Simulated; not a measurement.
# ZrBrN: guest atoms put in, part 3 of 4

Aim: for ZrBrN, relax the crystal and put Na on empty sites and find the uptake energy and the swelling.

DFT PBE+D3(BJ), scalar-relativistic, plane waves, PAW.

### 6 A first look at the start

The input, input.yaml:

```yaml
crystal:
  lattice:
    - [1.8172557616, 1.0491931031, 10.2607628918]
    - [-1.8172557616, 1.0491931031, 10.2607628918]
    - [0.0, -2.0983862063, 10.2607628918]
  atoms:
    - { symbol: Zr, position: [0.8673562421, 0.8673562421, 0.8673562421] }
    - { symbol: Zr, position: [0.1163336691, 0.1163336691, 0.1163336691] }
    - { symbol: Br, position: [0.5982869197, 0.5982869197, 0.5982869197] }
    - { symbol: Br, position: [0.3854029916, 0.3854029916, 0.3854029916] }
    - { symbol: "N", position: [0.7970439576, 0.7970439576, 0.7970439576] }
    - { symbol: "N", position: [0.1866459536, 0.1866459536, 0.1866459536] }
    - { symbol: Na, position: [-0.0081550444, -0.0081550444, -0.0081550444] }
basis:
  ecutwfc: 420
kpoints:
  mp_grid: { grid: [6, 6, 6] }
hamiltonian:
  xc: pbe
  dispersion: d3bj
scf:
  occupations: { method: gaussian, width: 0.1 }
output:
  forces: true
  stress: true
  eigenvalues: true
```

Command:

```console
$ dft run input.yaml --threads 2 --pin off --max-ram 5120MiB --backend cpu --events-out ev --progress --plain --runs-dir out
```

The log of the run:

```text
Warning: RAYON_NUM_THREADS=2 ignored (pool sized by the plan → 2); use --threads N
basis.fft_grid_basis auto: the FFT boxes are laid along the combinations [[1, 0, -1], [0, 1, -1], [0, 0, 1]] of the cell's own vectors, 3.635, 3.635 and 10.473 Å long. The dense box has 25×25×72 points. Along the cell's own vectors, as sized, it would have 72×72×72, 8.29 times as many. Of the 12 symmetry operations that the crystal satisfies within crystal.symmetry.tolerance (time reversal apart; of a slab, those that keep its plane) the dense box along the cell's own vectors carries 12, and the one as laid loses 8 of those. basis.fft_grid_basis: typed keeps the cell's own vectors: state it where this run's energies or levels are differenced outside the engine with another run's, or held beside a run that keeps those vectors.
Engine: dft, x86_64-unknown-linux-gnu
Pseudopotentials: kind: paw
Pseudopotential: Zr, paw, valence charge 12, recommended cutoff 420 eV (normal), Zr.paw
Pseudopotential: Br, paw, valence charge 7, recommended cutoff 420 eV (normal), Br.paw
Pseudopotential: N, paw, valence charge 5, recommended cutoff 420 eV (normal), N.paw
Pseudopotential: Na, paw, valence charge 9, recommended cutoff 420 eV (normal), Na.paw
Functional definition: PBE
  parameter kappa = 0.804
  parameter beta = 0.06672455060314922
  exchange = pbe_x(kappa = kappa, mu = beta*pi^2/3)
  correlation = pbe_c(beta = beta)
Crystal: 7 atoms, lattice volume = 117.382 Å³
Basis set: ecut = 420 eV, 2267 PW (Γ), FFT grids on a1−a3, a2−a3, a3, exchange–correlation on 50×50×144 points (8 copies of the dense FFT grid, shifted against one another)
Bands: 36, of which v1, the nominal top of the filled ones, is band 29 counted from 1 (28 counted from 0)
Symmetry: 12 space group operations
Space group: R-3m (ITA 166), of the structure as read, at distance tolerance 4.9e-5 Å
k-points: 32 of 216
Non-local potential: Zr, projectors of the file, l = 0: 3, l = 1: 2, l = 2: 2, l = 3: 2
Non-local potential: Br, projectors of the file, l = 0: 2, l = 1: 2, l = 2: 2
Non-local potential: N, projectors of the file, l = 0: 2, l = 1: 2, l = 2: 1
Non-local potential: Na, projectors of the file, l = 0: 3, l = 1: 2, l = 2: 1
PAW form: soft (Blöchl's): semilocal exchange-correlation on the pseudo side does not see the compensation charge
PAW one-centre angular grid: Zr, 590 points (default); XC on 64 Gauss nodes
PAW one-centre angular grid: Br, 110 points (default); XC on 64 Gauss nodes
PAW one-centre angular grid: N, 110 points (default); XC on 64 Gauss nodes
PAW one-centre angular grid: Na, 110 points (default); XC on 64 Gauss nodes
Initial density: superposition of atomic densities (neutral atoms: chi_scale 0, normalization atom), corrected by the library's trained network
Initial wavefunctions: pseudopotential atomic-orbital guess
Functional: x = pbe(κ = 0.804, μ = 0.2195149727645171), c = pbe(β = 0.06672455060314922)
SCF iter   1: F=—  HF=-16199.976524 eV  |F-HF|=—  |Δ(HF+E_count)|=         —  Δρ=8.85e-3  dr2=2.87e-1  ethr=1.77e-3  ⟨swp⟩=6.7  Hψ=5397  notcnv=0
preconditioner: auto → Kerker (q_TF=auto, 2.419 Å⁻¹)  [metal: Δε(μ)=0.005 eV  Ē_g=9.847 eV  σ=0.100 eV  W_gap=0.03  n_scr=30 (ndim 8)  ℏωp=19.7 eV  f_vac=0.001  D(μ)=3.43/eV (n_scr^D=30)]
SCF iter   2: F=—  HF=-16199.946121 eV  |F-HF|=—  |Δ(HF+E_count)|=   3.04e-2  Δρ=5.08e-3  dr2=1.52e-1  ethr=5.03e-4  ⟨swp⟩=1.4  Hψ=1437  notcnv=0
SCF iter   3: F=—  HF=-16199.918659 eV  |F-HF|=—  |Δ(HF+E_count)|=   2.75e-2  Δρ=1.52e-3  dr2=2.20e-2  ethr=2.66e-4  ⟨swp⟩=2.5  Hψ=1630  notcnv=0
SCF iter   4: F=—  HF=-16199.915214 eV  |F-HF|=—  |Δ(HF+E_count)|=   3.44e-3  Δρ=6.31e-4  dr2=7.40e-4  ethr=3.87e-5  ⟨swp⟩=1.8  Hψ=1327  notcnv=0  defer=13
SCF iter   5: F=—  HF=-16199.915188 eV  |F-HF|=—  |Δ(HF+E_count)|=   2.63e-5  Δρ=1.99e-4  dr2=5.56e-5  ethr=1.30e-6  ⟨swp⟩=2.1  Hψ=1845  notcnv=0  defer=32
SCF iter   6: F=—  HF=-16199.915225 eV  |F-HF|=—  |Δ(HF+E_count)|=   3.70e-5  Δρ=9.01e-5  dr2=1.10e-5  ethr=9.75e-8  ⟨swp⟩=2.0  Hψ=1876  notcnv=0  defer=42
SCF iter   7: F=—  HF=-16199.915226 eV  |F-HF|=—  |Δ(HF+E_count)|=   9.22e-7  Δρ=2.88e-5  dr2=3.04e-6  ethr=1.93e-8  ⟨swp⟩=2.0  Hψ=1828  notcnv=0  defer=42
SCF iter   8: F=—  HF=-16199.915226 eV  |F-HF|=—  |Δ(HF+E_count)|=   3.78e-8  Δρ=9.22e-6  dr2=6.06e-7  ethr=5.34e-9  ⟨swp⟩=2.0  Hψ=1561  notcnv=0  defer=42
SCF iter   9: F=-16199.915226 eV  HF=-16199.915226 eV  |F-HF|=4.33e-8  |Δ(HF+E_count)|=   6.56e-8  Δρ=4.57e-6  dr2=6.69e-8  ethr=1.75e-10  ⟨swp⟩=10.1  Hψ=5604  notcnv=0
SCF 1 converged in 9 iterations: F = -16199.915226 eV  dr2 = 6.69e-8
SCF converged after 9 iterations
Free energy (F): -16199.915226 eV
Harris-Foulkes:  -16199.915226 eV  (|F-HF|=4.33e-8)
Internal energy: -16199.891022 eV  (E = F + TS)
E sigma→0 (E₀):  -16199.903124 eV
Entropy (-TS):   -0.024204 eV (-3.458 meV/atom)
Fermi energy:    12.843365 eV
--- Per-component energies (eV) ---
  E_band       = -366.831012
  E_kinetic    = 1329.303746
  E_local      = -4070.876312  (includes V_loc(G=0)·N_el)
  E_nonlocal   = 505.896134
  E_hartree    = 1465.378985
  E_xc         = -1018.880889
  E_vxc        = -801.752498  (∫ρ·V_xc dr)
  E_paw        = -10917.939286  (= ΣΔE_a)
  E_vpaw       = -260.160787  (= ΣTr[D̂ρ^β])
  E_aug_tail   = 0.000253  (compensation charges beyond the density's cutoff)
  E_ewald      = -3490.376231
  E_disp       = -2.397422  (pairwise vdW)
  E_smearing   = -0.024204  (= −TS)
  E_closure    = -0.000000  (closes the sum)
  Σ components = -16199.915226   (vs F -16199.915226, Δ=0.00e0)
--- Forces (eV/Å), atoms counted from 1 ---
  atom   1  Zr     0.00000000     0.00000000    -3.01494935
  atom   2  Zr     0.00000000    -0.00000000     3.01494935
  atom   3  Br     0.00000000    -0.00000000     0.83178449
  atom   4  Br     0.00000000     0.00000000    -0.83178449
  atom   5  N      0.00000000     0.00000000    -1.17310813
  atom   6  N      0.00000000    -0.00000000     1.17310813
  atom   7  Na     0.00000000     0.00000000     0.00000000
  max |Σ_I F_I| component: 2.22e-16 eV/Å
--- Stress (GPa, compression-positive) ---
        5.394488       0.000000       0.000000
        0.000000       5.394488      -0.000000
        0.000000      -0.000000       5.468961
  P = ⅓ Tr σ = 5.4193 GPa (54.193 kbar)
--- Band table (eV; the first three rows and the last of 32) ---
  k-point 0: bands = ["-42.1980", "-37.6277", "-37.5738", "-16.1729", "-15.7310", "-15.5806", "-15.5806", "-15.4968", "-15.4968", "-14.1442", "-14.1140", "-14.1140", "-6.4485", "-6.2504", "-2.8629", "-2.3744", "4.5300", "5.4638", "6.2517", "6.2517", "6.7000", "6.7000", "7.0460", "7.8272", "7.8272", "7.9586", "7.9586", "9.9535", "12.9074", "12.9074", "12.9444", "13.2557", "13.4136", "13.8070", "13.8070", "16.2920"]
  k-point 1: bands = ["-42.1975", "-37.6180", "-37.5705", "-16.1487", "-15.7960", "-15.6284", "-15.6069", "-15.5866", "-15.5121", "-14.1401", "-14.1266", "-14.1166", "-6.2898", "-6.1361", "-2.6817", "-2.2278", "4.5338", "5.1723", "6.0493", "6.2185", "6.3984", "6.8093", "6.9222", "7.4610", "7.5492", "7.6479", "8.1297", "9.6327", "12.8859", "13.0679", "13.5158", "13.9710", "13.9756", "14.2188", "14.5116", "16.4388"]
  k-point 2: bands = ["-42.1964", "-37.5968", "-37.5656", "-16.1167", "-15.9714", "-15.7328", "-15.6785", "-15.6574", "-15.5439", "-14.1519", "-14.1315", "-14.1218", "-5.9701", "-5.8973", "-2.3152", "-1.9792", "4.5588", "4.6182", "5.1396", "5.2561", "6.4910", "6.6279", "6.6540", "7.5172", "7.5743", "8.2153", "8.8921", "9.1443", "12.9867", "13.3653", "13.8383", "14.2024", "14.2390", "14.4746", "14.9565", "15.4551"]
  k-point 31: bands = ["-42.1980", "-37.6277", "-37.5738", "-16.1731", "-15.7306", "-15.5806", "-15.5806", "-15.4968", "-15.4968", "-14.1444", "-14.1140", "-14.1140", "-6.3987", "-6.3047", "-2.8474", "-2.3811", "4.4453", "5.4852", "6.2701", "6.2701", "6.6659", "6.6659", "7.2728", "7.8999", "7.8999", "7.9055", "7.9055", "9.6251", "12.9134", "12.9134", "12.9907", "13.4556", "13.7552", "13.7623", "13.7623", "14.9747"]
```

Run time: 3.4 s. Hardware: 2 threads of Intel Xeon Platinum 8488C (Sapphire Rapids), shared host; peak memory 0.52 GiB.

Read-out: pressure 5.4 GPa, largest force 3.01 eV/Å, gap on this mesh none (metal). With stress or forces this large, a rough relaxation on a coarse mesh goes ahead of the careful one.

### 7 Coarse relaxation

input.yaml, as its differences from that of step 6:

```diff
@@ -26 +26,6 @@
   eigenvalues: true
+relax:
+  adjacent_minimum: "off"
+  f_tol: 0.0325
+  max_steps: 70
+  cell: { stress_tol: 0.24 }
```

Command:

```console
$ dft run input.yaml --threads 2 --pin off --max-ram 5120MiB --backend cpu --events-out ev --progress --plain --runs-dir out
```

The log of the run (excerpt; [...] marks lines left out):

```text
Warning: RAYON_NUM_THREADS=2 ignored (pool sized by the plan → 2); use --threads N
[...]
[... 5 set-up lines as earlier in the session ...]
[...]
relax step   3: F+E_penalty+E_count = -16200.81273146 eV  Δ(F+E_penalty+E_count) = -1.382e-2 eV  max|allowed force component| = 2.900e-1 eV/Å  Δτ_max = 0.0231 Å  P = -0.563 GPa  Ω = 127.594 Å³  energy of the carried Pulay correction = -1.021e-2 eV  (8 SCF iters, dr2 threshold 7.00e-7 eV, accepted)
[...]
SCF iter   1: F=—  HF=-16200.818015 eV  |F-HF|=—  |Δ(HF+E_count)|=         —  Δρ=1.41e-3  dr2=2.93e-3  ethr=5.02e-6  ⟨swp⟩=2.1  Hψ=5135  notcnv=0
```

### 8 The log goes on: 1 Na put on empty site 1 of 1 host cells, relaxed

Output, continued:

```text
preconditioner: auto → Kerker (q_TF=auto, 2.386 Å⁻¹)  [metal: Δε(μ)=0.090 eV  Ē_g=9.614 eV  σ=0.100 eV  W_gap=0.42  n_scr=32 (ndim 8)  ℏωp=18.9 eV  f_vac=0.006  D(μ)=1.48/eV (n_scr^D=4)]
SCF iter   2: F=—  HF=-16200.817473 eV  |F-HF|=—  |Δ(HF+E_count)|=   5.41e-4  Δρ=6.69e-4  dr2=7.87e-4  ethr=5.02e-6  ⟨swp⟩=2.0  Hψ=1358  notcnv=0
SCF iter   3: F=—  HF=-16200.817298 eV  |F-HF|=—  |Δ(HF+E_count)|=   1.76e-4  Δρ=2.69e-4  dr2=1.63e-4  ethr=1.38e-6  ⟨swp⟩=2.0  Hψ=1533  notcnv=0
SCF iter   4: F=—  HF=-16200.817273 eV  |F-HF|=—  |Δ(HF+E_count)|=   2.41e-5  Δρ=8.33e-5  dr2=1.31e-5  ethr=2.86e-7  ⟨swp⟩=2.0  Hψ=1611  notcnv=0
SCF iter   5: F=—  HF=-16200.817272 eV  |F-HF|=—  |Δ(HF+E_count)|=   1.58e-6  Δρ=2.01e-5  dr2=7.31e-7  ethr=2.30e-8  ⟨swp⟩=2.0  Hψ=1551  notcnv=0
SCF iter   6: F=-16200.817272 eV  HF=-16200.817272 eV  |F-HF|=1.12e-8  |Δ(HF+E_count)|=   1.28e-7  Δρ=5.12e-6  dr2=6.36e-8  ethr=1.23e-9  ⟨swp⟩=5.9  Hψ=4434  notcnv=0
SCF 4 converged in 6 iterations: F = -16200.817272 eV  dr2 = 6.36e-8
relax step   4: F+E_penalty+E_count = -16200.81727197 eV  Δ(F+E_penalty+E_count) = -4.541e-3 eV  max|allowed force component| = 1.108e-2 eV/Å  Δτ_max = 0.0131 Å  P = -0.039 GPa  Ω = 127.402 Å³  energy of the carried Pulay correction = -1.003e-2 eV  (6 SCF iters, dr2 threshold 7.00e-7 eV, accepted)
Basis set: ecut = 420 eV, 2489 PW (Γ), FFT grids on a1−a3, a2−a3, a3, exchange–correlation on 50×50×150 points (8 copies of the dense FFT grid, shifted against one another)
[... 1 set-up line as earlier in the session ...]
iter 1 solved again at ethr=2.61e-7 eV; its pass at ethr=3.10e-3 eV (dr2=1.49e-4 eV) is discarded
SCF iter   1: F=—  HF=-16200.830225 eV  |F-HF|=—  |Δ(HF+E_count)|=         —  Δρ=4.43e-4  dr2=2.77e-5  ethr=2.61e-7  ⟨swp⟩=3.5  Hψ=8781  notcnv=0
preconditioner: auto → Kerker (q_TF=auto, 2.386 Å⁻¹)  [metal: Δε(μ)=0.090 eV  Ē_g=9.610 eV  σ=0.100 eV  W_gap=0.42  n_scr=32 (ndim 8)  ℏωp=18.9 eV  f_vac=0.006  D(μ)=1.47/eV (n_scr^D=4)]
SCF iter   2: F=—  HF=-16200.831726 eV  |F-HF|=—  |Δ(HF+E_count)|=   1.50e-3  Δρ=2.22e-4  dr2=6.27e-6  ethr=4.85e-8  ⟨swp⟩=2.0  Hψ=1612  notcnv=0
SCF iter   3: F=—  HF=-16200.832151 eV  |F-HF|=—  |Δ(HF+E_count)|=   4.25e-4  Δρ=9.34e-5  dr2=9.09e-7  ethr=1.10e-8  ⟨swp⟩=2.0  Hψ=1547  notcnv=0
SCF iter   4: F=—  HF=-16200.832238 eV  |F-HF|=—  |Δ(HF+E_count)|=   8.70e-5  Δρ=3.47e-6  dr2=1.54e-8  ethr=1.60e-9  ⟨swp⟩=2.0  Hψ=2015  notcnv=0
SCF iter   5: F=—  HF=-16200.832238 eV  |F-HF|=—  |Δ(HF+E_count)|=   4.17e-8  Δρ=8.79e-7  dr2=4.68e-9  ethr=2.83e-12  ⟨swp⟩=6.9  Hψ=5133  notcnv=0
SCF iter   6: F=-16200.832238 eV  HF=-16200.832238 eV  |F-HF|=9.30e-10  |Δ(HF+E_count)|=  6.20e-10  Δρ=4.11e-7  dr2=1.29e-9  ethr=2.83e-12  ⟨swp⟩=4.3  Hψ=3543  notcnv=0
SCF 5 converged in 6 iterations: F = -16200.832238 eV  dr2 = 1.29e-9
relax step   5: F+E_penalty+E_count = -16200.83223815 eV  Δ(F+E_penalty+E_count) = -1.497e-2 eV  max|allowed force component| = 1.120e-2 eV/Å  Δτ_max = 0.0000 Å  P = +0.113 GPa  Ω = 127.402 Å³  stress off target by 1.72e-1 GPa  SCF on the basis re-selected at this cell (its energy is not comparable with the rows above)  (6 SCF iters)
basis re-selected at this cell: Δ(F+E_penalty+E_count) = -1.497e-2 eV, ΔP = +0.151 GPa vs the last step (what re-selecting the basis moved, of the pressure what is left beyond the Pulay correction that the steps carried, after the strain that the cell walked since its last selection, with what the two solves' SCF thresholds leave and, on support functions, any second-order correction that the steps lacked; it is no measure of the basis error at this ecutwfc). The dense FFT grid was sized anew with the basis: this SCF ran on 25×25×75 points, the steps before it on 25×25×72, so part of this shift can come from that change (see relax.cell in the input reference). This SCF's stress stands 1.72e-1 GPa from its target on what of the cell is left free (relax.cell.stress_tol is 2.40e-1 GPa) and its largest allowed force component is 1.12e-2 eV/Å (relax.f_tol is 3.25e-2 eV/Å): within both
SCF converged after 6 iterations
Free energy (F): -16200.832238 eV
Harris-Foulkes:  -16200.832238 eV  (|F-HF|=9.30e-10)
Internal energy: -16200.824907 eV  (E = F + TS)
E sigma→0 (E₀):  -16200.828572 eV
Entropy (-TS):   -0.007332 eV (-1.047 meV/atom)
Fermi energy:    11.030185 eV
--- Per-component energies (eV) ---
  E_band       = -435.491058
  E_kinetic    = 1322.877289
  E_local      = -4471.185991  (includes V_loc(G=0)·N_el)
  E_nonlocal   = 504.851360
  E_hartree    = 1633.239183
  E_xc         = -1016.514801
  E_vxc        = -798.499200  (∫ρ·V_xc dr)
  E_paw        = -10917.685967  (= ΣΔE_a)
  E_vpaw       = -260.011441  (= ΣTr[D̂ρ^β])
  E_aug_tail   = 0.000235  (compensation charges beyond the density's cutoff)
  E_ewald      = -3254.197864
  E_disp       = -2.208352  (pairwise vdW)
  E_smearing   = -0.007332  (= −TS)
  E_closure    = -0.000000  (closes the sum)
  Σ components = -16200.832238   (vs F -16200.832238, Δ=0.00e0)
--- Forces (eV/Å), atoms counted from 1 ---
  atom   1  Zr    -0.00000000     0.00000000    -0.01061413
  atom   2  Zr     0.00000000    -0.00000000     0.01061413
  atom   3  Br    -0.00000000    -0.00000000     0.01084864
  atom   4  Br     0.00000000     0.00000000    -0.01084864
  atom   5  N     -0.00000000    -0.00000000     0.01120101
  atom   6  N      0.00000000     0.00000000    -0.01120101
  atom   7  Na    -0.00000000     0.00000000     0.00000000
  max |Σ_I F_I| component: 3.47e-18 eV/Å
--- Stress (GPa, compression-positive) ---
        0.083057       0.000000      -0.000000
        0.000000       0.083057      -0.000000
       -0.000000      -0.000000       0.172050
  P = ⅓ Tr σ = 0.1127 GPa (1.127 kbar)
--- Band table (eV; the first three rows and the last of 32) ---
  k-point 0: bands = ["-43.0481", "-39.2768", "-39.1764", "-17.7925", "-17.2740", "-17.2740", "-17.2509", "-17.1143", "-17.1143", "-14.9705", "-14.9705", "-14.9659", "-6.7642", "-6.5896", "-4.4809", "-4.3150", "4.0732", "4.7160", "4.9913", "4.9913", "5.2053", "5.2053", "6.1742", "6.9940", "6.9940", "7.0108", "7.0108", "8.0030", "11.3498", "11.3927", "11.3927", "11.7204", "12.8128", "12.8128", "12.9570", "14.7217"]
  k-point 1: bands = ["-43.0477", "-39.2660", "-39.1775", "-17.7841", "-17.4460", "-17.3008", "-17.1878", "-17.1663", "-17.1220", "-14.9801", "-14.9725", "-14.9630", "-6.6255", "-6.4870", "-4.2965", "-4.1474", "4.0611", "4.3471", "5.1031", "5.2475", "5.3270", "5.5832", "6.0271", "6.1087", "6.3966", "6.7533", "6.8734", "7.7554", "11.3182", "11.5004", "12.2679", "12.5220", "12.9334", "13.1859", "13.6667", "14.9501"]
  k-point 2: bands = ["-43.0470", "-39.2410", "-39.1830", "-17.7842", "-17.6535", "-17.3514", "-17.2556", "-17.1847", "-17.1401", "-14.9990", "-14.9766", "-14.9570", "-6.3397", "-6.2725", "-3.9374", "-3.8327", "4.0483", "4.1713", "4.6294", "4.6573", "5.2014", "5.8197", "6.1735", "6.2156", "6.3569", "6.5487", "6.9150", "7.2038", "11.2336", "11.7116", "12.3139", "13.0075", "13.0425", "13.3305", "13.6437", "14.0874"]
  k-point 31: bands = ["-43.0481", "-39.2768", "-39.1764", "-17.7926", "-17.2740", "-17.2740", "-17.2509", "-17.1143", "-17.1143", "-14.9705", "-14.9705", "-14.9660", "-6.7211", "-6.6380", "-4.4691", "-4.3192", "3.8764", "4.9621", "4.9937", "4.9937", "5.2031", "5.2031", "6.3574", "6.9258", "6.9258", "7.0810", "7.0810", "7.6139", "11.3420", "11.3970", "11.3970", "12.5616", "12.7856", "12.7856", "13.0430", "13.0832"]
--- Relaxed structure (4 steps of the walk, 4 accepted, 1 SCFs on fresh bases) ---
  F+E_penalty+E_count = -16200.83223815 eV   max|allowed force component| = 1.120e-2 eV/Å   (the final SCF, on the basis selected at the relaxed cell)
  cell:  # Å, volume = 127.4021 Å³
    - [1.8590061621430183, 1.0732977081211579, 10.642029545453974]
    - [-1.8590061621430183, 1.0732977081211579, 10.642029545453974]
    - [-2.2010361696477265e-34, -2.1465954162941734, 10.642029545448745]
  atoms:
    - { symbol: Zr, position: [0.8613953933438577, 0.8613953933438577, 0.8613953933438576] }
    - { symbol: Zr, position: [0.1222945178847139, 0.1222945178847139, 0.12229451788471389] }
    - { symbol: Br, position: [0.599802243721467, 0.599802243721467, 0.599802243721467] }
    - { symbol: Br, position: [0.38388766750710457, 0.38388766750710457, 0.3838876675071045] }
    - { symbol: N, position: [0.7945775977085431, 0.7945775977085431, 0.794577597708543] }
    - { symbol: N, position: [0.18911231352002858, 0.18911231352002858, 0.18911231352002858] }
    - { symbol: Na, position: [-0.008155044385714256, -0.008155044385714256, -0.008155044385714256] }
```

Wall time 17 s (2 threads of Intel Xeon Platinum 8488C (Sapphire Rapids), shared host); peak memory 0.56 GiB.

The steps of the relaxation:

| step | energy from step 1 (eV/cell) | largest force component (eV/Å) | pressure (GPa) | volume (Å³) |
| --- | --- | --- | --- | --- |
| 1 | 0.0000 | 3.0149 | 5.42 | 117.38 |
| 2 | -0.8837 | 0.5624 | 1.73 | 125.34 |
| 3 | -0.8975 | 0.2900 | -0.56 | 127.59 |
| 4 | -0.9020 | 0.0111 | -0.04 | 127.40 |
| 5 | -0.9170 | 0.0112 | 0.11 | 127.40 |

Step 1 is the start. Step 5 repeats the geometry before on a plane-wave basis chosen anew for that cell, so the energy can jump there without any move; the table keeps such jumps.

| input's cell | before | after | change |
| --- | --- | --- | --- |
| a (Å) | 10.473 | 10.856 | +3.7 % |
| b (Å) | 10.473 | 10.856 | +3.7 % |
| c (Å) | 10.473 | 10.856 | +3.7 % |
| α (°) | 19.98 | 19.72 | -0.27° |
| β (°) | 19.98 | 19.72 | -0.27° |
| γ (°) | 19.98 | 19.72 | -0.27° |
| volume (Å³/atom) | 16.77 | 18.20 | +8.5 % |

The largest move, 0.19 Å, apart from the change of the cell, is shared by several atoms, Zr2 among them.

### 9 Full relaxation

The input, input.yaml:

```yaml
crystal:
  lattice:
    - [1.8590061621, 1.0732977081, 10.6420295455]
    - [-1.8590061621, 1.0732977081, 10.6420295455]
    - [0.0, -2.1465954163, 10.6420295454]
  atoms:
    - { symbol: Zr, position: [0.8613953933, 0.8613953933, 0.8613953933] }
    - { symbol: Zr, position: [0.1222945179, 0.1222945179, 0.1222945179] }
    - { symbol: Br, position: [0.5998022437, 0.5998022437, 0.5998022437] }
    - { symbol: Br, position: [0.3838876675, 0.3838876675, 0.3838876675] }
    - { symbol: "N", position: [0.7945775977, 0.7945775977, 0.7945775977] }
    - { symbol: "N", position: [0.1891123135, 0.1891123135, 0.1891123135] }
    - { symbol: Na, position: [-0.0081550444, -0.0081550444, -0.0081550444] }
basis:
  ecutwfc: 420
kpoints:
  mp_grid: { grid: [12, 12, 12] }
hamiltonian:
  xc: pbe
  dispersion: d3bj
scf:
  occupations: { method: gaussian, width: 0.1 }
output:
  forces: true
  stress: true
  eigenvalues: true
  write_density: true
  write_potential: true
  elf: true
  volumetric_format: npy
relax:
  adjacent_minimum: "off"
  f_tol: 0.025
  max_steps: 70
  cell: { stress_tol: 0.12 }
```

Command:

```console
$ dft run input.yaml --threads 2 --pin off --max-ram 5120MiB --backend cpu --events-out ev --progress --plain --runs-dir out
```

The log of the run (excerpt; [...] marks lines left out):

```text
Warning: RAYON_NUM_THREADS=2 ignored (pool sized by the plan → 2); use --threads N
[...]
[... 5 set-up lines as earlier in the session ...]
[...]
relax step   2: F+E_penalty+E_count = -16200.81547620 eV  Δ(F+E_penalty+E_count) = +4.868e-4 eV  max|allowed force component| = 7.176e-2 eV/Å  Δτ_max = 0.0103 Å  P = -0.079 GPa  Ω = 127.970 Å³  energy of the carried Pulay correction = -5.325e-4 eV  (7 SCF iters, dr2 threshold 3.48e-7 eV, accepted)
[...]
SCF iter   7: F=-16200.816272 eV  HF=-16200.816272 eV  |F-HF|=3.41e-8  |Δ(HF+E_count)|=   8.60e-8  Δρ=5.62e-6  dr2=7.52e-8  ethr=5.65e-10  ⟨swp⟩=10.5  Hψ=49283  notcnv=0
```

(Part 3 of 4 ends here.)
